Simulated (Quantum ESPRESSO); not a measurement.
# Ga3Sn (P1) in Quantum ESPRESSO: a series of runs

Aim: see how the results for Ga3Sn move with the level of theory and the settings. Levels: WC, PBEsol+D3(BJ). Tasks: single point.

All numbers are computed with Quantum ESPRESSO 7.5; they aren't measurements. Logs are shortened: lines on timing, memory, paths and dates and some standing lists are left out, and cuts for length are marked.

**1. The crystal as given**

The typed cell holds 4 atoms: a = 4.413 Å, b = 4.348 Å, c = 4.235 Å, α = 92.01°, β = 87.91°, γ = 94.67°.

The cell comes from a database or a generator and needn't be the stable form of this composition.

**2. Single point, WC**

pw.in reads:

```
&CONTROL
  calculation = 'scf'
  prefix = 'pwscf'
  outdir = './tmp'
  pseudo_dir = './pseudo'
  tprnfor = .true.
  tstress = .true.
  disk_io = 'low'
/
&SYSTEM
  ibrav = 0
  A = 4.41267742
  nat = 4
  ntyp = 2
  ecutwfc = 45
  ecutrho = 360
  nbnd = 47
  input_dft = 'wc'
  occupations = 'smearing'
  smearing = 'fd'
  degauss = 0.01469973
/
&ELECTRONS
  conv_thr = 1d-07
  electron_maxstep = 120
  mixing_beta = 0.5
  startingwfc = 'atomic'
/
ATOMIC_SPECIES
Ga    69.7230 ga_lda_v1.4.uspp.F.UPF
Sn   118.7100 sn_lda_v1.4.uspp.F.UPF
CELL_PARAMETERS alat
   0.9990326667   -0.0403240897    0.0175413457
  -0.0403240897    0.9844313138   -0.0166736095
   0.0175413457   -0.0166736095    0.9593246043
ATOMIC_POSITIONS alat
Ga     0.9706149825    0.4713308319    0.4704096540
Ga     0.5443849894   -0.0287857210    0.4925233579
Ga     0.4822660667    0.4859102251    0.9553579476
Sn     0.9542664732    0.8860878132    0.0196350767
K_POINTS automatic
6 6 6 0 0 0
```

pp_density.in reads:

```
&INPUTPP
  prefix = 'pwscf'
  outdir = './tmp'
  filplot = 'density.dat'
  plot_num = 0
/
&PLOT
  nfile = 1
  filepp(1) = 'density.dat'
  iflag = 3
  output_format = 6
  fileout = 'density.cube'
/
```

pp_potential.in reads:

```
&INPUTPP
  prefix = 'pwscf'
  outdir = './tmp'
  filplot = 'potential.dat'
  plot_num = 11
/
&PLOT
  nfile = 1
  filepp(1) = 'potential.dat'
  iflag = 3
  output_format = 6
  fileout = 'potential.cube'
/
```

Potentials or basis: GBRV 1.5 LDA.

On the command line:

```bash
> OMP_NUM_THREADS=1 pw.x -in pw.in > pw.out
> OMP_NUM_THREADS=1 pp.x -in pp_density.in > pp_density.out
> OMP_NUM_THREADS=1 pp.x -in pp_potential.in > pp_potential.out
```

pw.out:

```text
This program is part of the open-source Quantum ESPRESSO suite
     for quantum simulation of materials; please cite
         "P. Giannozzi et al., J. Phys.:Condens. Matter 21 395502 (2009);
         "P. Giannozzi et al., J. Phys.:Condens. Matter 29 465901 (2017);
         "P. Giannozzi et al., J. Chem. Phys. 152 154105 (2020);
     in publications or presentations arising from this work. More details at

     IMPORTANT: XC functional enforced from input :
     Exchange-correlation= WC
                           (   1   4  11   4   0   0   0)
     Any further DFT definition will be discarded
     Please, verify this is what you really want

     G-vector sticks info
     --------------------
     sticks:   dense  smooth     PW     G-vecs:    dense   smooth      PW
     Sum        1951     967    297                62933    22237    3717

     Using Slab Decomposition

     bravais-lattice index     =            0
     lattice parameter (alat)  =       8.3388  a.u.
     unit-cell volume          =     545.8311 (a.u.)^3
     number of atoms/cell      =            4
     number of atomic types    =            2
     number of electrons       =        71.00
     number of Kohn-Sham states=           47
     kinetic-energy cutoff     =      45.0000  Ry
     charge density cutoff     =     360.0000  Ry
     scf convergence threshold =      1.0E-07
     mixing beta               =       0.5000
     number of iterations used =            8  plain     mixing
     Exchange-correlation= WC
                           (   1   4  11   4   0   0   0)

     celldm(1)=   8.338752  celldm(2)=   0.000000  celldm(3)=   0.000000
     celldm(4)=   0.000000  celldm(5)=   0.000000  celldm(6)=   0.000000

     crystal axes: (cart. coord. in units of alat)
               a(1) = (   0.999033  -0.040324   0.017541 )
               a(2) = (  -0.040324   0.984431  -0.016674 )
               a(3) = (   0.017541  -0.016674   0.959325 )

     reciprocal axes: (cart. coord. in units 2 pi/alat)
               b(1) = (  1.002924  0.040783 -0.017630 )
               b(2) = (  0.040783  1.017772  0.016944 )
               b(3) = ( -0.017630  0.016944  1.043017 )

     PseudoPot. # 1 for Ga read from file:
     ga_lda_v1.4.uspp.F.UPF
     Pseudo is Ultrasoft + core correction, Zval = 19.0
     Generated by new atomic code, or converted to UPF format
     Using radial grid of  871 points,  6 beta functions with:
                l(1) =   0
                l(2) =   0
                l(3) =   1
                l(4) =   1
                l(5) =   2
                l(6) =   2
     Q(r) pseudized with  8 coefficients,  rinner =    1.250   1.250   1.250
                                                       1.250   1.250

     PseudoPot. # 2 for Sn read from file:
     sn_lda_v1.4.uspp.F.UPF
     Pseudo is Ultrasoft + core correction, Zval = 14.0
     Generated by new atomic code, or converted to UPF format
     Using radial grid of  891 points,  6 beta functions with:
                l(1) =   0
                l(2) =   0
                l(3) =   1
                l(4) =   1
                l(5) =   2
                l(6) =   2
     Q(r) pseudized with  8 coefficients,  rinner =    1.350   1.350   1.350
                                                       1.350   1.350

     atomic species   valence    mass     pseudopotential
     Ga               19.00    69.72300     Ga( 1.00)
     Sn               14.00   118.71000     Sn( 1.00)

     No symmetry found

   Cartesian axes

     site n.     atom                  positions (alat units)
         1        Ga     tau(   1) = (   0.9706150   0.4713308   0.4704097  )
         2        Ga     tau(   2) = (   0.5443850  -0.0287857   0.4925234  )
         3        Ga     tau(   3) = (   0.4822661   0.4859102   0.9553579  )
         4        Sn     tau(   4) = (   0.9542665   0.8860878   0.0196351  )

     number of k points=   112  Fermi-Dirac smearing, width (Ry)=  0.0147

     Number of k-points >= 100: set verbosity='high' to print them.

     Dense  grid:    62933 G-vectors     FFT dimensions: (  54,  50,  50)

     Smooth grid:    22237 G-vectors     FFT dimensions: (  36,  36,  36)

     Initial potential from superposition of free atoms

     starting charge      67.0000, renormalised to      71.0000
     Starting wfcs are   45 atomic +    2 random wfcs

     Self-consistent Calculation

     iteration #  1     ecut=    45.00 Ry     beta= 0.50
     Davidson diagonalization with overlap
     ethr =  1.00E-02,  avg # of iterations =  7.9

     total energy              =   -1382.98750648 Ry
     estimated scf accuracy    <      42.57044308 Ry

     iteration #  2     ecut=    45.00 Ry     beta= 0.50
     Davidson diagonalization with overlap
     ethr =  1.00E-02,  avg # of iterations =  3.0

     total energy              =   -1405.01829868 Ry
     estimated scf accuracy    <      14.88903412 Ry

     iteration #  3     ecut=    45.00 Ry     beta= 0.50
     Davidson diagonalization with overlap
     ethr =  1.00E-02,  avg # of iterations =  2.0

     total energy              =   -1405.61515111 Ry
     estimated scf accuracy    <       1.93337097 Ry

     iteration #  4     ecut=    45.00 Ry     beta= 0.50
     Davidson diagonalization with overlap
     ethr =  2.72E-03,  avg # of iterations =  2.0

     total energy              =   -1405.61042462 Ry
     estimated scf accuracy    <       0.30749663 Ry

     iteration #  5     ecut=    45.00 Ry     beta= 0.50
     Davidson diagonalization with overlap
     ethr =  4.33E-04,  avg # of iterations =  2.3

     total energy              =   -1405.67372021 Ry
     estimated scf accuracy    <       0.00274281 Ry

     iteration #  6     ecut=    45.00 Ry     beta= 0.50
     Davidson diagonalization with overlap
     c_bands:  1 eigenvalues not converged
     ethr =  3.86E-06,  avg # of iterations =  7.7

     total energy              =   -1405.67389689 Ry
     estimated scf accuracy    <       0.00075659 Ry

     iteration #  7     ecut=    45.00 Ry     beta= 0.50
     Davidson diagonalization with overlap
     ethr =  1.07E-06,  avg # of iterations =  2.0

     total energy              =   -1405.67393436 Ry
     estimated scf accuracy    <       0.00009317 Ry

     iteration #  8     ecut=    45.00 Ry     beta= 0.50
     Davidson diagonalization with overlap
     ethr =  1.31E-07,  avg # of iterations =  4.7

     total energy              =   -1405.67397557 Ry
     estimated scf accuracy    <       0.00000396 Ry

     iteration #  9     ecut=    45.00 Ry     beta= 0.50
     Davidson diagonalization with overlap
     ethr =  5.58E-09,  avg # of iterations =  3.4

     total energy              =   -1405.67397431 Ry
     estimated scf accuracy    <       0.00000321 Ry

     iteration # 10     ecut=    45.00 Ry     beta= 0.50
     Davidson diagonalization with overlap
     ethr =  4.52E-09,  avg # of iterations =  2.0

     End of self-consistent calculation

     Number of k-points >= 100: set verbosity='high' to print the bands.

     the Fermi energy is    11.3604 ev

!    total energy              =   -1405.67397522 Ry
     estimated scf accuracy    <       0.00000007 Ry
     smearing contrib. (-TS)   =      -0.01708795 Ry
     internal energy E=F+TS    =   -1405.65688727 Ry

     The total energy is F=E-TS. E is the sum of the following terms:
     one-electron contribution =   -1092.64922106 Ry
     hartree contribution      =     580.73065157 Ry
     xc contribution           =    -187.68676040 Ry
     ewald contribution        =    -706.05155738 Ry

     convergence has been achieved in  10 iterations

     Forces acting on atoms (cartesian axes, Ry/au):

     atom    1 type  1   force =     0.00542869   -0.03588093    0.01444199
     atom    2 type  1   force =    -0.01339555    0.01941406    0.01099380
     atom    3 type  1   force =    -0.01633545   -0.03251368   -0.00591283
     atom    4 type  2   force =     0.02430231    0.04898055   -0.01952296

     Total force =     0.083262     Total SCF correction =     0.000364

     Computing stress (Cartesian axis) and pressure

          total   stress  (Ry/bohr**3)                   (kbar)     P=       24.26
   0.00019467   0.00003267  -0.00004445           28.64        4.81       -6.54
   0.00003267   0.00014356  -0.00006036            4.81       21.12       -8.88
  -0.00004445  -0.00006036   0.00015647           -6.54       -8.88       23.02

=------------------------------------------------------------------------------=
   JOB DONE.
=------------------------------------------------------------------------------=
```

Run time: 2.3 min. Hardware: 1 thread of AMD EPYC 9R14 (Zen 4), shared host; peak memory 0.48 GiB.

Results:

```yaml
Free_energy: -19125.1687 eV
Largest_force: 1.493 eV/Å
Band_gap_on_the_k_mesh: none (metal or under the smearing width)
```

Forces in eV/Å, atoms in the order of the input:
```
Ga   0.140 -0.923  0.371
Ga  -0.344  0.499  0.283
Ga  -0.420 -0.836 -0.152
Sn   0.625  1.259 -0.502
```

Levels at points of the mesh, in eV from the Fermi level:
```tsv
k point	band 31	band 32	band 33	band 34	band 35	band 36	band 37	band 38	band 39	band 40
(0.00, 0.00, 0.00)	-3.62	-3.42	-2.99	-2.92	-2.68	-2.21	2.88	3.66	4.15	4.68
(0.00, 0.00, -0.50)	-8.86	-2.50	-2.28	-1.27	-0.90	-0.46	-0.19	0.75	1.04	4.96
(0.00, -0.50, 0.00)	-8.39	-2.69	-2.41	-1.56	-1.39	0.19	0.47	1.15	1.34	4.76
(0.00, -0.50, -0.50)	-7.34	-6.41	-6.05	-0.40	0.04	0.51	0.91	1.63	2.18	2.32
(-0.50, 0.00, 0.00)	-8.91	-2.48	-2.33	-1.07	-0.65	-0.30	-0.07	0.93	1.37	5.66
(-0.50, 0.00, -0.50)	-7.27	-6.95	-6.35	-0.34	0.51	1.09	1.26	1.74	2.36	2.50
(-0.50, -0.50, 0.00)	-7.57	-6.51	-6.04	0.04	0.69	1.26	1.43	2.08	2.28	2.57
(-0.50, -0.50, -0.50)	-5.97	-5.50	-5.32	-4.14	-3.88	-3.71	-3.40	7.56	8.09	8.66
```

Caveat: the potentials were made for another functional, which shifts forces and pressure; the cutoff is too short for stress, so the log's stress isn't used; the cutoff lies well under what these potentials need, so the values aren't converged.

**3. Single point, PBEsol+D3(BJ)**

run.py reads:

```python
import numpy as np
from ase.calculators.espresso import Espresso, EspressoProfile
from ase.io import read

atoms = read('Ga3Sn.xyz')

input_data = {
    'control': {'calculation': 'scf', 'prefix': 'pwscf', 'outdir': './tmp', 'tprnfor': True, 'tstress': True, 'disk_io': 'nowf', 'verbosity': 'high'},
    'system': {'ecutwfc': 70.0, 'ecutrho': 560.0, 'nbnd': 36, 'input_dft': 'pbesol', 'occupations': 'smearing', 'smearing': 'fd', 'degauss': 0.00999582, 'vdw_corr': 'grimme-d3', 'dftd3_version': 4},
    'electrons': {'conv_thr': 8e-10, 'electron_maxstep': 120, 'mixing_beta': 0.5},
}
pseudopotentials = {'Ga': 'Ga.pbe-dn-kjpaw_psl.1.0.0.UPF', 'Sn': 'Sn_pbe_v1.uspp.F.UPF'}
profile = EspressoProfile(command='pw.x', pseudo_dir='pseudo')
dft = Espresso(profile=profile, input_data=input_data, pseudopotentials=pseudopotentials, kpts=(5, 5, 5), koffset=(1, 1, 1))
atoms.calc = dft

print(f'energy {atoms.get_potential_energy():.8f} eV')
print('forces (eV/A)')
print(np.round(atoms.get_forces(), 6))
print('stress (eV/A^3, Voigt)')
print(np.round(atoms.get_stress(), 8))
print(f'Fermi level {dft.get_fermi_level():.4f} eV')
```

Ga3Sn.xyz reads:

```xyz
4
Lattice="4.4084088900 -0.1779372000 0.0774043000 -0.1779372000 4.3439778300 -0.0735752600 0.0774043000 -0.0735752600 4.2331900200" Properties=species:S:1:pos:R:3 pbc="T T T"
Ga     4.2830108167      2.0798309195      2.0757660582
Ga     2.4021953504     -0.1270221009      2.1733467004
Ga     2.1280845829      2.1441650785      4.2156864436
Sn     4.2108701190      3.9100196856      0.0866432594
```

Potentials or basis: SSSP 1.3 efficiency PBE.

On the command line:

```bash
> OMP_NUM_THREADS=1 python run.py
```

Wall time 5.5 min (1 thread of AMD EPYC 9R14 (Zen 4), shared host); peak memory 0.66 GiB.

The run converged. Its results:

* Free energy: -13441.0488 eV
* Pressure: 0.7 GPa
* Largest force: 1.644 eV/Å
* Band gap on the k mesh: none (metal or under the smearing width)

Forces in eV/Å, atoms in the order of the input:
```
Ga   0.208 -0.986  0.412
Ga  -0.410  0.529  0.330
Ga  -0.478 -0.933 -0.187
Sn   0.680  1.390 -0.555
```

Stress tensor (GPa, compression positive):
```
 0.95 -0.05 -0.28
-0.05  1.05 -0.79
-0.28 -0.79  0.11
```

Levels at points of the mesh, in eV from the Fermi level:
```
              k point  band 23  band 24  band 25  band 26  band 27  band 28  band 29  band 30
(-0.50, -0.50, -0.50)    -5.61    -5.42    -4.25    -3.98    -3.83    -3.49     7.48     8.01
```

Caveat: the potentials were made for another functional, which shifts forces and pressure; pairwise dispersion overbinds metals, which lowers pressure and volume.
